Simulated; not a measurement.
# Ge2Mo: a closer look at a trial structure

The task, for Ge2Mo: see whether it has a gap, which orbitals make up the states near it and how charge is shared and repeat the electronic structure at other levels of theory.

Method: DFT PBE, scalar-relativistic, plane waves, PAW, unless a step names another level.

1 further run of the same task is left out (set aside as unsound or not needed).

**1. The system as given**

Symmetry: Pnma, No. 62, orthorhombic system. The conventional cell has a = 6.401 Å, b = 3.477 Å, c = 8.638 Å, α = 90.00°, β = 90.00°, γ = 90.00°. Ge (site symmetry m) has 4 Ge at 2.56 to 2.72 Å and 4 Mo at 2.59 to 2.71 Å as nearest neighbours. Around Ge (site symmetry m) lie 5 Mo at 2.67 to 2.89 Å and 5 Ge at 2.72 to 3.11 Å. Mo (site symmetry m) is surrounded by 9 Ge at 2.59 to 2.89 Å.

Coordinates:

```
CELL_PARAMETERS angstrom
6.40106 0.00000 0.00000
0.00000 3.47740 0.00000
0.00000 0.00000 8.63812
ATOMIC_POSITIONS crystal
Ge 0.86401 0.25000 0.54092
Ge 0.63599 0.75000 0.04092
Ge 0.36401 0.25000 0.95908
Ge 0.13599 0.75000 0.45908
Ge 0.93876 0.25000 0.13274
Ge 0.56124 0.75000 0.63274
Ge 0.43876 0.25000 0.36726
Ge 0.06124 0.75000 0.86726
Mo 0.24943 0.25000 0.67110
Mo 0.25057 0.75000 0.17110
Mo 0.74943 0.25000 0.82890
Mo 0.75057 0.75000 0.32890
```

At a tolerance of 0.05 Å it has space group Pnma (No. 62); it has 16.02 Å³/atom, an uncorrected energy of -0.16 eV/atom over the elements.

**2. Static run: bands, density of states and charges**

The input, input.yaml:

```yaml
crystal:
  lattice:
    - [6.4010559388, 0.0, 0.0]
    - [0.0, 3.4773993627, 0.0]
    - [0.0, 0.0, 8.6381157285]
  atoms:
    - { symbol: Ge, position: [0.8640101269, 0.25, 0.5409240726] }
    - { symbol: Ge, position: [0.6359898731, 0.75, 0.0409240726] }
    - { symbol: Ge, position: [0.3640101269, 0.25, 0.9590759274] }
    - { symbol: Ge, position: [0.1359898731, 0.75, 0.4590759274] }
    - { symbol: Ge, position: [0.938763737, 0.25, 0.1327445939] }
    - { symbol: Ge, position: [0.561236263, 0.75, 0.6327445939] }
    - { symbol: Ge, position: [0.438763737, 0.25, 0.3672554061] }
    - { symbol: Ge, position: [0.061236263, 0.75, 0.8672554061] }
    - { symbol: Mo, position: [0.2494278011, 0.25, 0.6710951244] }
    - { symbol: Mo, position: [0.2505721989, 0.75, 0.1710951244] }
    - { symbol: Mo, position: [0.7494278011, 0.25, 0.8289048756] }
    - { symbol: Mo, position: [0.7505721989, 0.75, 0.3289048756] }
basis:
  ecutwfc: 420
kpoints:
  mp_grid: { grid: [6, 12, 6] }
  band_path:
    path:
      - [[0.0, 0.0, 0.0], [0.5, 0.0, 0.0], [0.5, 0.5, 0.0], [0.0, 0.5, 0.0], [0.0, 0.0, 0.0], [0.0, 0.0, 0.5], [0.5, 0.0, 0.5], [0.5, 0.5, 0.5], [0.0, 0.5, 0.5], [0.0, 0.0, 0.5]]
      - [[0.5, 0.0, 0.0], [0.5, 0.0, 0.5]]
      - [[0.0, 0.5, 0.0], [0.0, 0.5, 0.5]]
      - [[0.5, 0.5, 0.0], [0.5, 0.5, 0.5]]
    npoints: 10
hamiltonian:
  xc: pbe
scf:
  occupations: { method: gaussian, width: 0.1 }
  n_extra_bands: 30
output:
  forces: true
  stress: true
  eigenvalues: true
  populations: true
  dos: { projected: true, de: 0.02, nscf_kmesh: { grid: [8, 15, 8] } }
  bader: false
  write_density: true
  write_potential: true
  elf: true
  volumetric_format: npy
```

The run is started by

```bash
$ dft run input.yaml --threads 1 --pin off --max-ram 2560MiB --backend cpu --events-out ev --progress --plain --runs-dir out
```

The log of the run, shortened:

```text
Warning: RAYON_NUM_THREADS=1 ignored (pool sized by the plan → 1); use --threads N
scf.n_extra_bands = 30 over 84 filled bands (N_el = 168.0): the run solves 114 bands
[...]
Pseudopotentials: kind: paw
Pseudopotential: Ge, paw, valence charge 14, recommended cutoff 420 eV (normal), Ge.paw
Pseudopotential: Mo, paw, valence charge 14, recommended cutoff 420 eV (normal), Mo.paw
Functional definition: PBE
[...]
Crystal: 12 atoms, lattice volume = 192.276 Å³
Basis set: ecut = 420 eV, 3767 PW (Γ), exchange–correlation on 90×48×120 points (8 copies of the dense FFT grid, shifted against one another)
Bands: 114, of which v1, the nominal top of the filled ones, is band 84 counted from 1 (83 counted from 0)
Symmetry: 8 space group operations
Space group: Pnma (ITA 62), of the structure as read, at distance tolerance 5.8e-5 Å
k-points: 112 of 432
[...]
SCF iter   1: F=—  HF=-54185.876603 eV  |F-HF|=—  |Δ(HF+E_count)|=         —  Δρ=4.77e-3  dr2=2.92e-2  ethr=1.77e-3  ⟨swp⟩=5.0  Hψ=43384  notcnv=0  defer=753
[...]
SCF iter   7: F=-54185.885655 eV  HF=-54185.885655 eV  |F-HF|=1.78e-8  |Δ(HF+E_count)|=  3.42e-10  Δρ=2.56e-6  dr2=2.85e-8  ethr=5.95e-11  ⟨swp⟩=11.9  Hψ=82699  notcnv=0
[...]
NSCF: frozen V_eff on 124 k-points
NSCF: frozen V_eff on 200 k-points
SCF converged after 7 iterations
Free energy (F): -54185.885655 eV
[...]
E sigma→0 (E₀):  -54185.882018 eV
Entropy (-TS):   -0.007275 eV (-0.606 meV/atom)
Fermi energy:    15.606800 eV
[...]
--- Forces (eV/Å), atoms counted from 1 ---
  atom   1  Ge     0.00042820     0.00000000     0.00326547
  atom   2  Ge    -0.00042820     0.00000000     0.00326547
  atom   3  Ge     0.00042820     0.00000000    -0.00326547
  atom   4  Ge    -0.00042820     0.00000000    -0.00326547
  atom   5  Ge    -0.00031257     0.00000000     0.00035208
  atom   6  Ge     0.00031257     0.00000000     0.00035208
  atom   7  Ge    -0.00031257     0.00000000    -0.00035208
  atom   8  Ge     0.00031257     0.00000000    -0.00035208
[...]
--- Stress (GPa, compression-positive) ---
       -0.004950       0.000000       0.000000
        0.000000       0.006544       0.000000
        0.000000       0.000000      -0.001885
  P = ⅓ Tr σ = -0.0001 GPa (-0.001 kbar)
--- Band table (eV; the first three rows and the last of 112) ---
[...]
--- Löwdin populations: 12 sites ---
  site symbol       q [e]
     0     Ge     13.9471
     1     Ge     13.9471
     2     Ge     13.9471
     3     Ge     13.9471
     4     Ge     14.0157
     5     Ge     14.0157
     6     Ge     14.0157
     7     Ge     14.0157
     8     Mo     13.9319
     9     Mo     13.9319
    10     Mo     13.9319
    11     Mo     13.9319
  spilling = 0.002510 (of n_electrons = 168.000000)
```

Run time: 9.5 min. Hardware: 1 thread of AMD EPYC 7R43 (Zen 3), shared host; peak memory 2.1 GiB.

By site:

| atom | Löwdin electrons |
| --- | --- |
| Ge1 | 13.95 |
| Ge2 | 13.95 |
| Ge3 | 13.95 |
| Ge4 | 13.95 |
| Ge5 | 14.02 |
| Ge6 | 14.02 |
| Ge7 | 14.02 |
| Ge8 | 14.02 |
| Mo9 | 13.93 |
| Mo10 | 13.93 |
| Mo11 | 13.93 |
| Mo12 | 13.93 |

The Löwdin counts miss 0.42 of the 168 electrons, which the atomic orbitals do not span, so they are no charges.

bands.tsv at the labelled points (eV, zero at the Fermi level; the bands nearest the Fermi level):

```tsv
point	band 81	band 82	band 83	band 84	band 85	band 86	band 87	band 88
Γ	-0.70	-0.54	-0.41	-0.29	-0.06	0.25	0.71	1.11
X	-0.64	-0.64	-0.27	-0.27	0.67	0.67	1.52	1.52
S	-1.42	-1.42	-1.42	-1.42	1.30	1.30	1.30	1.30
Y	-1.48	-1.48	-1.13	-1.13	1.17	1.17	1.19	1.19
Γ	-0.70	-0.54	-0.41	-0.29	-0.06	0.25	0.71	1.11
Z	-0.84	-0.84	0.09	0.09	0.51	0.51	1.49	1.49
U	-0.58	-0.58	-0.37	-0.37	1.01	1.01	1.16	1.16
R	-1.18	-1.18	-1.18	-1.18	1.50	1.50	1.50	1.50
T	-1.16	-1.16	-1.01	-1.01	1.01	1.01	1.47	1.47
Z	-0.84	-0.84	0.09	0.09	0.51	0.51	1.49	1.49
X	-0.64	-0.64	-0.27	-0.27	0.67	0.67	1.52	1.52
U	-0.58	-0.58	-0.37	-0.37	1.01	1.01	1.16	1.16
Y	-1.48	-1.48	-1.13	-1.13	1.17	1.17	1.19	1.19
T	-1.16	-1.16	-1.01	-1.01	1.01	1.01	1.47	1.47
S	-1.42	-1.42	-1.42	-1.42	1.30	1.30	1.30	1.30
R	-1.18	-1.18	-1.18	-1.18	1.50	1.50	1.50	1.50
```

Counts of states by energy window (eV from the Fermi level), total and by projection:

```
from  to  total  Ge 4s  Ge 4p  Mo 4d
  -8  -7   2.09   1.26   0.34   0.43
  -7  -6   1.91   0.98   0.45   0.40
  -6  -5   2.25   0.12   1.49   0.54
  -5  -4   4.74   0.39   2.78   1.28
  -4  -3   6.29   0.44   3.20   2.36
  -3  -2  10.62   0.30   4.60   5.44
  -2  -1  11.24   0.25   3.95   6.76
  -1   0   4.87   0.09   0.90   3.76
   0   1   2.49   0.12   0.51   1.79
   1   2  10.07   1.28   2.03   6.41
   2   3   6.72   1.18   2.20   2.98
   3   4   5.69   0.94   2.45   1.86
   4   5   7.46   0.47   4.02   1.72
   5   6   7.03   0.28   4.07   1.17
```

Below -8 eV lie 124 or so more states.

Density in a lattice plane of the grid's cell (edges 6.40 and 8.64 Å, at 0.250 of the third edge), which holds Ge and Mo.

Ten even steps from '0' (0.07 e/Å³) to '9' (34.71 e/Å³):
```
000000891000000000
000000110000000000
000000000000111100
000000000000111100
000000000000000000
000111100000000000
000111100000000000
000000000000000110
000000000000000891
000000000000000220
000000000000000000
000000025100000000
000000039200000000
000000000000000000
000000000000000000
000000000000000000
200000000000000039
100000000000000025
000000000000000000
000000220000000000
```
Columns run along the first of these edges and rows up along the second, over one cell in 18 and 20 even steps from the bottom left corner. Atoms in the plane (fractional): Ge at (0.86, 0.54), Ge at (0.36, 0.96), Ge at (0.94, 0.13), Ge at (0.44, 0.37), Mo at (0.25, 0.67), Mo at (0.75, 0.83).

ELF in the same plane.

Values, 12 rows by 8 columns:
```
0.23 0.15 0.36 0.06 0.44 0.22 0.56 0.23
0.29 0.25 0.47 0.54 0.47 0.50 0.38 0.48
0.34 0.20 0.65 0.20 0.33 0.21 0.65 0.19
0.48 0.50 0.38 0.48 0.28 0.25 0.47 0.54
0.44 0.21 0.56 0.23 0.23 0.15 0.36 0.06
0.34 0.31 0.28 0.57 0.37 0.14 0.35 0.03
0.21 0.10 0.33 0.20 0.20 0.41 0.49 0.46
0.09 0.06 0.38 0.14 0.14 0.52 0.33 0.31
0.37 0.28 0.45 0.50 0.37 0.28 0.46 0.50
0.13 0.53 0.33 0.31 0.09 0.07 0.38 0.13
0.19 0.42 0.49 0.46 0.21 0.10 0.33 0.19
0.37 0.13 0.35 0.04 0.34 0.31 0.28 0.57
```
Columns run along the first of these edges and rows up along the second, over one cell in 8 and 12 even steps from the bottom left corner. Atoms in the plane (fractional): Ge at (0.86, 0.54), Ge at (0.36, 0.96), Ge at (0.94, 0.13), Ge at (0.44, 0.37), Mo at (0.25, 0.67), Mo at (0.75, 0.83).

Both are smooth fields of the valence electrons: close to the nuclei they are not physical.

Maxima of ELF outside the ion cores: 0.59 beside Ge, off the lines to its neighbours, 1.3 Å from Ge; 0.58 on the Ge–Mo line, 1.2 Å from Ge; 0.56 between the atoms, 1.4 Å from Ge.

[end of part 1 of 2]
